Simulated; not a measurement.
Here is a calculation.

input.yaml

```yaml
crystal:
  lattice:
    - [2.724911084, 0.0, 0.0]
    - [-1.362455542, 2.3598422218, 0.0]
    - [0.0, 0.0, 4.3306976446]
  atoms:
    - { symbol: Ir, position: [0.00214, -0.000961, 0.492845] }
    - { symbol: Ru, position: [0.646299, 0.314156, -0.00572] }
kpoints:
  mp_grid: { grid: [11, 11, 6] }
scf:
  occupations: { method: fermi_dirac, width: 0.05 }
hamiltonian:
  xc: pbesol
  pseudopotentials: { kind: all_electron, lapw: { basis_error: 0.001 } }
output:
  forces: true
  stress: true
  eigenvalues: true
  populations: true
```

Potentials or basis: all-electron LAPW, scalar-relativistic.

Command:

```console
$ dft run input.yaml --threads 1 --pin off --max-ram 3072MiB --backend cpu --events-out ev --progress --plain --runs-dir out
```

(1) What does it give for the pressure?

(2) Predict the band gap on the k mesh.

Results:

(1) -5.9 GPa.

(2) none (metal or under the smearing width).

Time and hardware: the PBEsol single point behind this (2 atoms in its input) took 5.1 min on one thread of Arm Neoverse V1, with a peak memory of 1.2 GiB. The host was shared, and the program was a development build.
